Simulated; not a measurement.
**GeH2I2: single points with varied inputs**

How do the results and run time of GeH2I2 respond when the settings are drawn wide?

The runs use an electronic-structure code, Gaussian basis; the settings change from run to run.

### 1 The relaxed structure

An earlier PBE0-D4 in a triple-zeta def2 set relaxation fixed the geometry. I takes a core potential in def2 sets; no spin-orbit term is included.

SMILES `[I][GeH2][I]`, 5 atoms, charge 0, spin multiplicity 1.

Atoms are counted from 1 here; the program's logs count them from 0.

Bond lengths: I1–Ge2 2.504 Å, Ge2–I3 2.504 Å, Ge2–H4 1.531 Å, Ge2–H5 1.531 Å. Angles: I1–Ge2–I3 110.4°, I1–Ge2–H4 108.2°, I1–Ge2–H5 108.2°, I3–Ge2–H4 108.2°, I3–Ge2–H5 108.2°, H4–Ge2–H5 113.6°.

### 2 LC-wPBE/def2-TZVPP

This run has atoms shaken by 0.03 Å, the search for lower states set to light.

The input, in.yaml:

```yaml
crystal:
  periodic: [false, false, false]
  atoms:
    - {symbol: I, position_ang: [-2.188163, 0.561826, 0.556411]}
    - {symbol: Ge, position_ang: [0.069282, 0.014475, -0.244695]}
    - {symbol: I, position_ang: [1.690008, -0.275555, 1.717248]}
    - {symbol: H, position_ang: [0.547620, 1.105589, -1.152767]}
    - {symbol: H, position_ang: [-0.019140, -1.419725, -0.906477]}
basis:
  gaussian: {orbitals: def2-TZVPP}
hamiltonian: {xc: {name: LC-wPBE}}
scf: {lower_state_search: light}
```

Command:

```sh
> dft run in.yaml --threads 4 --pin off --events-out ev --progress --plain --max-ram 10444MiB
```

The program printed:

```text
Functional definition: LC-wPBE
  name "LC-wPBE"
  cite "Vydrov & Scuseria, J. Chem. Phys. 125, 234109 (2006) doi:10.1063/1.2409292"
  cite "Heyd & Scuseria, J. Chem. Phys. 120, 7274 (2004) doi:10.1063/1.1668634"
  cite "Ernzerhof & Perdew, J. Chem. Phys. 109, 3313 (1998) doi:10.1063/1.476928"
  cite "Perdew, Burke & Ernzerhof, Phys. Rev. Lett. 77, 3865 (1996) doi:10.1103/PhysRevLett.77.3865"
  parent pbe
  parameter omega = 0.4/bohr
  exchange = pbe_x_sr(omega) + exact_x_lr(omega)
  correlation = pbe_c
1210 factors; their error is unknown
335 factors; integrals over basis functions are off by at most 2.9e-4 eV
mean field evaluation 1: about -72748.3181 eV, gradient 2.6e1 eV
mean field evaluation 2: about -72748.5805 eV, gradient 3.0e1 eV
mean field evaluation 4: about -72749.4878 eV, gradient 7.5e-1 eV
mean field evaluation 8: about -72749.4653 eV, gradient 1.5e-1 eV
mean field evaluation 16: about -72749.4654 eV, gradient 2.4e-5 eV
mean field -72749.46538702 eV, -2673.4935416143 hartree, gradient 2.4e-5 eV, S^2 0.000000; 0 other end points of the search recorded, 0 dependent functions left out
reference -72749.46538703 eV, -2673.4935416145 hartree; 42, 42 occupied and 134, 134 virtual orbitals, 1210 factors
Total energy: -72749.46538703 eV, -2673.4935416145 hartree
```

It took 11 s on 4 threads of AMD EPYC, shared host.

### 3 BHLYP/x2c-TZVPPall

Set apart from the defaults: D3(BJ) with three-body dispersion.

The input, in.yaml:

```yaml
crystal:
  periodic: [false, false, false]
  atoms:
    - {symbol: I, position_ang: [-2.218099, 0.557874, 0.592115]}
    - {symbol: Ge, position_ang: [0.066983, -0.046679, -0.234855]}
    - {symbol: I, position_ang: [1.661643, -0.264256, 1.683655]}
    - {symbol: H, position_ang: [0.561796, 1.082831, -1.142883]}
    - {symbol: H, position_ang: [-0.022325, -1.403470, -0.939331]}
basis:
  gaussian: {orbitals: x2c-TZVPPall}
hamiltonian: {xc: {name: BHLYP}, dispersion: d3bjatm}
output: {forces: true}
```

Launched as before.

The program printed:

```text
Functional definition: BHLYP
  name "BHLYP"
  cite "Becke, J. Chem. Phys. 98, 1372 (1993) doi:10.1063/1.464304"
  cite "Becke, Phys. Rev. A 38, 3098 (1988) doi:10.1103/PhysRevA.38.3098"
  cite "Lee, Yang & Parr, Phys. Rev. B 37, 785 (1988) doi:10.1103/PhysRevB.37.785"
  parameter a = 0.5
  exchange = (1 - a)*b88_x + a*exact_x
  correlation = lyp_c
1669 factors; integrals over basis functions are off by at most 7.3e-4 eV
mean field evaluation 1: about -444405.8404 eV, gradient 1.6e1 eV
mean field evaluation 2: about -444405.8592 eV, gradient 1.8e1 eV
mean field evaluation 4: about -444406.2372 eV, gradient 7.6e-1 eV
mean field evaluation 8: about -444406.2895 eV, gradient 1.0e-1 eV
mean field evaluation 16: about -444406.2896 eV, gradient 2.2e-5 eV
mean field -444406.28955022 eV, -16331.6299115683 hartree, gradient 4.0e-6 eV, S^2 0.000000; 0 other end points of the search recorded, 0 dependent functions left out
the calculation of the forces begins
reference -444406.28970787 eV, -16331.6299173618 hartree; 70, 70 occupied and 126, 126 virtual orbitals, 1669 factors
Total energy: -444406.60439994 eV, -16331.6414820824 hartree
Relativity: scalar
Atom 0 at    -2.218099     0.557874     0.592115 Å, force     0.001478     0.000360     0.008635 eV/Å
Atom 1 at     0.066983    -0.046679    -0.234855 Å, force     0.079007    -0.044283    -0.314171 eV/Å
Atom 2 at     1.661643    -0.264256     1.683655 Å, force    -0.005339     0.001804     0.006716 eV/Å
Atom 3 at     0.561796     1.082831    -1.142883 Å, force    -0.095043    -0.223562     0.169437 eV/Å
Atom 4 at    -0.022325    -1.403470    -0.939331 Å, force     0.019897     0.265680     0.129383 eV/Å
Dipole moment:     0.064997    -0.036430    -0.258462 e Å
```

Run time: 41 s. Hardware: 4 threads of AMD EPYC, shared host; peak memory 0.71 GiB.

Largest force 0.327 eV/Å, dipole 1.29 D.

### 4 SVWN5/def2-TZVPP

Set apart from the defaults: unrestricted orbitals, the search for lower states set to off.

in.yaml, as its differences from that of step 3:

```diff
@@ -9,4 +9,6 @@
 basis:
-  gaussian: {orbitals: x2c-TZVPPall}
-hamiltonian: {xc: {name: BHLYP}, dispersion: d3bjatm}
+  gaussian: {orbitals: def2-TZVPP}
+magnetization: {spin_polarized: true, initial_magnetization: 0}
+hamiltonian: {xc: {name: SVWN5}}
+scf: {lower_state_search: off}
 output: {forces: true}
```

Launched as before.

The program printed:

```text
Functional definition: SVWN5
  name "SVWN5"
  cite "Dirac, Proc. Camb. Phil. Soc. 26, 376 (1930) doi:10.1017/S0305004100016108"
  cite "Slater, Phys. Rev. 81, 385 (1951) doi:10.1103/PhysRev.81.385"
  cite "Vosko, Wilk & Nusair, Can. J. Phys. 58, 1200 (1980) doi:10.1139/p80-159"
  exchange = slater_x
  correlation = vwn5_c
these checks for a lower state are left out or cut short: stability, starts, cluster_reference, orbital_swaps, neighbouring_geometries, increment
1210 factors; their error is unknown
mean field evaluation 1: about -72645.9768 eV, gradient 2.0e1 eV
mean field evaluation 2: about -72645.9039 eV, gradient 2.5e1 eV
mean field evaluation 4: about -72646.8871 eV, gradient 2.0e0 eV
mean field evaluation 8: about -72646.8732 eV, gradient 1.3e-2 eV
mean field evaluation 16: about -72646.8732 eV, gradient 9.4e-6 eV
mean field -72646.87321277 eV, -2669.7233487499 hartree, gradient 1.2e-6 eV, S^2 0.000000; 0 other end points of the search recorded, 0 dependent functions left out
the calculation of the forces begins
reference -72646.87324677 eV, -2669.7233499994 hartree; 42, 42 occupied and 134, 134 virtual orbitals, 1210 factors
Total energy: -72646.87324677 eV, -2669.7233499994 hartree
Atom 0 at    -2.218099     0.557874     0.592115 Å, force     0.162980    -0.043092    -0.058662 eV/Å
Atom 1 at     0.066983    -0.046679    -0.234855 Å, force    -0.055046     0.030853     0.218894 eV/Å
Atom 2 at     1.661643    -0.264256     1.683655 Å, force    -0.113887     0.015576    -0.136556 eV/Å
Atom 3 at     0.561796     1.082831    -1.142883 Å, force     0.017660     0.060828    -0.016955 eV/Å
Atom 4 at    -0.022325    -1.403470    -0.939331 Å, force    -0.011706    -0.064165    -0.006721 eV/Å
Dipole moment:     0.059883    -0.033564    -0.238126 e Å
Checks for a lower state left out: stability, starts, cluster_reference, orbital_swaps, neighbouring_geometries, increment
```

It took 9.1 s on 4 threads of AMD EPYC, shared host.

Largest force 0.228 eV/Å, dipole 1.19 D, ⟨S²⟩ 0.000.

### 5 PBE/def2-TZVPD

Set apart from the defaults: D3(BJ) with three-body dispersion, relativity set to scalar, high accuracy.

in.yaml, as its differences from that of step 4:

```diff
@@ -9,6 +9,5 @@
 basis:
-  gaussian: {orbitals: def2-TZVPP}
-magnetization: {spin_polarized: true, initial_magnetization: 0}
-hamiltonian: {xc: {name: SVWN5}}
-scf: {lower_state_search: off}
+  gaussian: {orbitals: def2-TZVPD}
+hamiltonian: {xc: {name: PBE}, dispersion: d3bjatm, pseudopotentials: {relativity: scalar}}
+accuracy: high
 output: {forces: true}
```

Same command.

The program printed:

```text
Functional definition: PBE
  name "PBE"
  cite "Perdew, Burke & Ernzerhof, Phys. Rev. Lett. 77, 3865 (1996) doi:10.1103/PhysRevLett.77.3865"
  parent pbe
  parameter kappa = 0.804
  parameter beta = 0.06672455060314922
  exchange = pbe_x(kappa = kappa, mu = beta*pi^2/3)
  correlation = pbe_c(beta = beta)
3226 factors; integrals over basis functions are off by at most 4.5e-9 eV
mean field evaluation 1: about -73211.8066 eV, gradient 2.6e1 eV
mean field evaluation 2: about -73211.7684 eV, gradient 3.2e1 eV
mean field evaluation 4: about -73212.6331 eV, gradient 1.5e0 eV
mean field evaluation 8: about -73212.6269 eV, gradient 2.2e-2 eV
mean field evaluation 16: about -73212.6269 eV, gradient 2.6e-6 eV
mean field -73212.62688074 eV, -2690.5144125664 hartree, gradient 3.7e-8 eV, S^2 0.000000; 0 other end points of the search recorded, 0 dependent functions left out
the calculation of the forces begins
reference -73212.62688705 eV, -2690.5144127981 hartree; 42, 42 occupied and 148, 148 virtual orbitals, 3226 factors
Total energy: -73212.78225302 eV, -2690.5201223922 hartree
Relativity: scalar
Atom 0 at    -2.218099     0.557874     0.592115 Å, force    -0.218287     0.056343     0.061804 eV/Å
Atom 1 at     0.066983    -0.046679    -0.234855 Å, force     0.047308    -0.026516    -0.188122 eV/Å
Atom 2 at     1.661643    -0.264256     1.683655 Å, force     0.160409    -0.023903     0.168348 eV/Å
Atom 3 at     0.561796     1.082831    -1.142883 Å, force     0.014108     0.034592    -0.024090 eV/Å
Atom 4 at    -0.022325    -1.403470    -0.939331 Å, force    -0.003538    -0.040516    -0.017941 eV/Å
Dipole moment:     0.058781    -0.032946    -0.233742 e Å
```

It took 45 s on 4 threads of AMD EPYC, shared host; peak memory 0.85 GiB.

Largest force 0.234 eV/Å, dipole 1.17 D.

### 6 revPBE/def2-SVP

Set apart from the defaults: atoms shaken by 0.15 Å.

The input, in.yaml:

```yaml
crystal:
  periodic: [false, false, false]
  atoms:
    - {symbol: I, position_ang: [-2.084244, 0.530304, 0.488219]}
    - {symbol: Ge, position_ang: [0.284593, 0.035450, -0.071008]}
    - {symbol: I, position_ang: [1.722300, -0.524908, 1.555529]}
    - {symbol: H, position_ang: [0.472180, 1.044932, -0.994035]}
    - {symbol: H, position_ang: [0.044442, -1.163708, -1.052013]}
basis:
  gaussian: {orbitals: def2-SVP}
hamiltonian: {xc: {name: revPBE}}
```

The command is unchanged.

The program printed:

```text
Functional definition: revPBE
  name "revPBE"
  cite "Zhang & Yang, Phys. Rev. Lett. 80, 890 (1998) doi:10.1103/PhysRevLett.80.890"
  cite "Perdew, Burke & Ernzerhof, Phys. Rev. Lett. 77, 3865 (1996) doi:10.1103/PhysRevLett.77.3865"
  parameter kappa = 1.245
  parameter beta = 0.06672455060314922
  exchange = pbe_x(kappa = kappa, mu = beta*pi^2/3)
  correlation = pbe_c(beta = beta)
1099 factors; their error is unknown
mean field evaluation 1: about -72742.9628 eV, gradient 2.2e1 eV
mean field evaluation 2: about -72742.9285 eV, gradient 2.4e1 eV
mean field evaluation 4: about -72743.9322 eV, gradient 8.3e-1 eV
mean field evaluation 8: about -72743.9014 eV, gradient 3.3e-2 eV
mean field -72743.90138963 eV, -2673.2890684815 hartree, gradient 5.5e-5 eV, S^2 0.000000; 0 other end points of the search recorded, 0 dependent functions left out
reference -72743.90142709 eV, -2673.2890698581 hartree; 42, 42 occupied and 52, 52 virtual orbitals, 1099 factors
Total energy: -72743.90142709 eV, -2673.2890698581 hartree
```

Wall time 3.9 s (4 threads of AMD EPYC, shared host).

### 7 B3LYP5/x2c-TZVPPall

Set apart from the defaults: charge +1, multiplicity 2, high accuracy, the search for lower states set to light.

The input, in.yaml:

```yaml
crystal:
  periodic: [false, false, false]
  atoms:
    - {symbol: I, position_ang: [-2.218099, 0.557874, 0.592115]}
    - {symbol: Ge, position_ang: [0.066983, -0.046679, -0.234855]}
    - {symbol: I, position_ang: [1.661643, -0.264256, 1.683655]}
    - {symbol: H, position_ang: [0.561796, 1.082831, -1.142883]}
    - {symbol: H, position_ang: [-0.022325, -1.403470, -0.939331]}
basis:
  gaussian: {orbitals: x2c-TZVPPall}
total_charge: 1
magnetization: {spin_polarized: true, initial_magnetization: 1}
hamiltonian: {xc: {name: B3LYP5}}
accuracy: high
scf: {lower_state_search: light}
```

The command is unchanged.

The program printed:

```text
Functional definition: B3LYP5
  name "B3LYP5"
  cite "Stephens, Devlin, Chabalowski & Frisch, J. Phys. Chem. 98, 11623 (1994) doi:10.1021/j100096a001"
  cite "Becke, Phys. Rev. A 38, 3098 (1988) doi:10.1103/PhysRevA.38.3098"
  cite "Lee, Yang & Parr, Phys. Rev. B 37, 785 (1988) doi:10.1103/PhysRevB.37.785"
  cite "Vosko, Wilk & Nusair, Can. J. Phys. 58, 1200 (1980) doi:10.1139/p80-159"
  parameter a0 = 0.2
  parameter ax = 0.72
  parameter ac = 0.81
  exchange = (1 - a0 - ax)*slater_x + ax*b88_x + a0*exact_x
  correlation = (1 - ac)*vwn5_c + ac*lyp_c
3278 factors; integrals over basis functions are off by at most 5.3e-8 eV
mean field evaluation 1: about -444387.3546 eV, gradient 1.6e1 eV
mean field evaluation 2: about -444387.3287 eV, gradient 1.8e1 eV
mean field evaluation 4: about -444388.2904 eV, gradient 1.2e0 eV
mean field evaluation 8: about -444388.3295 eV, gradient 8.0e-2 eV
mean field evaluation 16: about -444388.3295 eV, gradient 3.6e-4 eV
mean field evaluation 32: about -444388.3295 eV, gradient 1.7e-7 eV
mean field evaluation 64: about -444388.2427 eV, gradient 4.5e-1 eV
mean field evaluation 96: about -444388.0508 eV, gradient 5.0e0 eV
mean field -444388.32953845 eV, -16330.9698933096 hartree, gradient 4.1e-8 eV, S^2 0.756505; 13 other end points of the search recorded, 0 dependent functions left out
reference -444388.32957597 eV, -16330.9698946884 hartree; 70, 69 occupied and 126, 127 virtual orbitals, 3278 factors
Total energy: -444388.32957597 eV, -16330.9698946884 hartree
Relativity: scalar
```

Run time: 8.3 min. Hardware: 4 threads of AMD EPYC, shared host; peak memory 2.1 GiB.

⟨S²⟩ 0.757.

### 8 PBEsol/def2-TZVPP

Options: D3(BJ) dispersion, high accuracy.

in.yaml, as its differences from that of step 7:

```diff
@@ -9,7 +9,4 @@
 basis:
-  gaussian: {orbitals: x2c-TZVPPall}
-total_charge: 1
-magnetization: {spin_polarized: true, initial_magnetization: 1}
-hamiltonian: {xc: {name: B3LYP5}}
+  gaussian: {orbitals: def2-TZVPP}
+hamiltonian: {xc: {name: PBEsol}, dispersion: d3bj}
 accuracy: high
-scf: {lower_state_search: light}
```

Same command.

The program printed:

```text
Functional definition: PBEsol
  name "PBEsol"
  cite "Perdew et al., Phys. Rev. Lett. 100, 136406 (2008) doi:10.1103/PhysRevLett.100.136406"
  cite "Perdew, Burke & Ernzerhof, Phys. Rev. Lett. 77, 3865 (1996) doi:10.1103/PhysRevLett.77.3865"
  parent pbesol
  exchange = pbesol_x
  correlation = pbesol_c
3042 factors; integrals over basis functions are off by at most 1.0e-8 eV
mean field evaluation 1: about -72688.6149 eV, gradient 2.7e1 eV
mean field evaluation 2: about -72688.5625 eV, gradient 3.3e1 eV
mean field evaluation 4: about -72689.4403 eV, gradient 2.2e0 eV
mean field evaluation 8: about -72689.4400 eV, gradient 4.2e-2 eV
mean field evaluation 16: about -72689.4400 eV, gradient 1.0e-5 eV
mean field -72689.43997247 eV, -2671.2876483163 hartree, gradient 1.4e-8 eV, S^2 0.000000; 0 other end points of the search recorded, 0 dependent functions left out
reference -72689.43997552 eV, -2671.2876484283 hartree; 42, 42 occupied and 134, 134 virtual orbitals, 3042 factors
Total energy: -72689.52383837 eV, -2671.2907303313 hartree
```

It took 24 s on 4 threads of AMD EPYC, shared host; peak memory 0.68 GiB.

### 9 wPBEh/def2-SVP

Set apart from the defaults: unrestricted orbitals, finite nuclei.

in.yaml, as its differences from that of step 8:

```diff
@@ -9,4 +9,5 @@
 basis:
-  gaussian: {orbitals: def2-TZVPP}
-hamiltonian: {xc: {name: PBEsol}, dispersion: d3bj}
-accuracy: high
+  gaussian: {orbitals: def2-SVP, nuclear_model: gaussian}
+magnetization: {spin_polarized: true, initial_magnetization: 0}
+hamiltonian: {xc: {name: wPBEh}}
+output: {forces: true}
```

Launched as before.

The program printed:

```text
Functional definition: wPBEh
  name "wPBEh"
  cite "Heyd, Scuseria & Ernzerhof, J. Chem. Phys. 118, 8207 (2003) doi:10.1063/1.1564060"
  cite "Krukau, Vydrov, Izmaylov & Scuseria, J. Chem. Phys. 125, 224106 (2006) doi:10.1063/1.2404663"
  cite "Heyd & Scuseria, J. Chem. Phys. 120, 7274 (2004) doi:10.1063/1.1668634"
  cite "Ernzerhof & Perdew, J. Chem. Phys. 109, 3313 (1998) doi:10.1063/1.476928"
  cite "Perdew, Burke & Ernzerhof, Phys. Rev. Lett. 77, 3865 (1996) doi:10.1103/PhysRevLett.77.3865"
  parent pbe
  parameter a = 0.25
  parameter omega = 0.11/bohr
  exchange = wpbe_x - a*pbe_x_sr(omega) + a*exact_x_sr(omega)
  correlation = pbe_c
1086 factors; integrals over basis functions are off by at most 1.2e-3 eV
76 factors; integrals over basis functions are off by at most 3.1e-7 eV
mean field evaluation 1: about -72740.1073 eV, gradient 1.1e1 eV
mean field evaluation 2: about -72740.1254 eV, gradient 1.2e1 eV
mean field evaluation 4: about -72740.4488 eV, gradient 6.0e-1 eV
mean field evaluation 8: about -72740.4755 eV, gradient 1.6e-2 eV
mean field evaluation 16: about -72740.4755 eV, gradient 1.8e-5 eV
mean field -72740.47547847 eV, -2673.1631685685 hartree, gradient 1.3e-5 eV, S^2 0.000000; 0 other end points of the search recorded, 0 dependent functions left out
the calculation of the forces begins
reference -72740.47550937 eV, -2673.1631697043 hartree; 42, 42 occupied and 52, 52 virtual orbitals, 1086 factors
Total energy: -72740.47550937 eV, -2673.1631697043 hartree
Atom 0 at    -2.218099     0.557874     0.592115 Å, force    -0.153090     0.038997     0.037016 eV/Å
Atom 1 at     0.066983    -0.046679    -0.234855 Å, force     0.021099    -0.011826    -0.083901 eV/Å
Atom 2 at     1.661643    -0.264256     1.683655 Å, force     0.115472    -0.017912     0.112574 eV/Å
Atom 3 at     0.561796     1.082831    -1.142883 Å, force     0.017955     0.036640    -0.036223 eV/Å
Atom 4 at    -0.022325    -1.403470    -0.939331 Å, force    -0.001436    -0.045898    -0.029466 eV/Å
Dipole moment:     0.066302    -0.037162    -0.263653 e Å
```

Wall time 15 s (4 threads of AMD EPYC, shared host).

Largest force 0.162 eV/Å, dipole 1.32 D, ⟨S²⟩ 0.000.

### 10 B97/def2-TZVPP

Options: coordinates scaled by 0.92.

The input, in.yaml:

```yaml
crystal:
  periodic: [false, false, false]
  atoms:
    - {symbol: I, position_ang: [-2.040651, 0.513244, 0.544745]}
    - {symbol: Ge, position_ang: [0.061624, -0.042944, -0.216067]}
    - {symbol: I, position_ang: [1.528712, -0.243116, 1.548962]}
    - {symbol: H, position_ang: [0.516853, 0.996204, -1.051452]}
    - {symbol: H, position_ang: [-0.020539, -1.291193, -0.864185]}
basis:
  gaussian: {orbitals: def2-TZVPP}
hamiltonian: {xc: {name: B97}}
```

Launched as before.

The program printed:

```text
Functional definition: B97
  name "B97"
  cite "Becke, J. Chem. Phys. 107, 8554 (1997) doi:10.1063/1.475007"
  parameter cx = 0.1943
  parameter cx0 = 0.8094
  parameter cx1 = 0.5073
  parameter cx2 = 0.7481
  parameter css0 = 0.1737
  parameter css1 = 2.3487
  parameter css2 = -2.4868
  parameter cos0 = 0.9454
  parameter cos1 = 0.7471
  parameter cos2 = -4.5961
  exchange = spin_sum(e_x_unif_s*poly(b97_u_x, cx0, cx1, cx2)) + cx*exact_x
  correlation = spin_sum(e_c_pw_same_spin*poly(b97_u_same, css0, css1, css2))
      + integral(e_c_pw_opposite_spin*poly(b97_u_opposite, cos0, cos1, cos2))
1329 factors; their error is unknown
mean field evaluation 1: about -72752.1496 eV, gradient 1.8e1 eV
mean field evaluation 2: about -72752.3325 eV, gradient 1.8e1 eV
mean field evaluation 4: about -72752.6025 eV, gradient 9.2e-1 eV
mean field evaluation 8: about -72753.2320 eV, gradient 2.5e-1 eV
mean field evaluation 16: about -72753.2321 eV, gradient 3.9e-5 eV
mean field -72753.23208645 eV, -2673.6319652651 hartree, gradient 3.9e-5 eV, S^2 0.000000; 0 other end points of the search recorded, 0 dependent functions left out
reference -72753.23210807 eV, -2673.6319660598 hartree; 42, 42 occupied and 134, 134 virtual orbitals, 1329 factors
Total energy: -72753.23210807 eV, -2673.6319660598 hartree
```

It took 17 s on 4 threads of AMD EPYC, shared host; peak memory 0.46 GiB.

### 11 The runs in one table

```
              level  charge  multiplicity  geometry  functions  energy (eV)     time
 LC-wPBE/def2-TZVPP       0             1    shaken        176   -72749.465     11 s
 BHLYP/x2c-TZVPPall       0             1   relaxed        196  -444406.604     41 s
   SVWN5/def2-TZVPP       0             1   relaxed        176   -72646.873    9.1 s
     PBE/def2-TZVPD       0             1   relaxed        190   -73212.782     45 s
    revPBE/def2-SVP       0             1    shaken         94   -72743.901    3.9 s
B3LYP5/x2c-TZVPPall       1             2   relaxed        196  -444388.330  8.3 min
  PBEsol/def2-TZVPP       0             1   relaxed        176   -72689.524     24 s
     wPBEh/def2-SVP       0             1   relaxed         94   -72740.476     15 s
     B97/def2-TZVPP       0             1    scaled        176   -72753.232     17 s
```

### 12 Outcome

| quantity | value |
| --- | --- |
| runs | 9 |
| quickest | revPBE/def2-SVP, 3.9 s |
| slowest | B3LYP5/x2c-TZVPPall, 8.3 min |
| spread of total energies, same state and geometry | 371759.7 eV |
| dipole, same state and geometry | 1.17 to 1.32 D |

**Reading.** Run time spans a factor of 127, from revPBE/def2-SVP to B3LYP5/x2c-TZVPPall. The jobs differ in tasks and options as well as level. The totals spread over 371760 eV; they can't be compared across methods or bases. Some of these runs are scalar-relativistic and others not, which shifts the totals of all-electron atoms past neon by eV; core potentials, where a basis has them, take the core out of the total altogether. At the PBE0-D4/def2-TZVP geometry and in the same state, runs without warnings or point charges leave forces up to 0.33 eV/Å (BHLYP/x2c-TZVPPall). At that geometry and state the dipole changes by 13 % between the lowest and highest value.
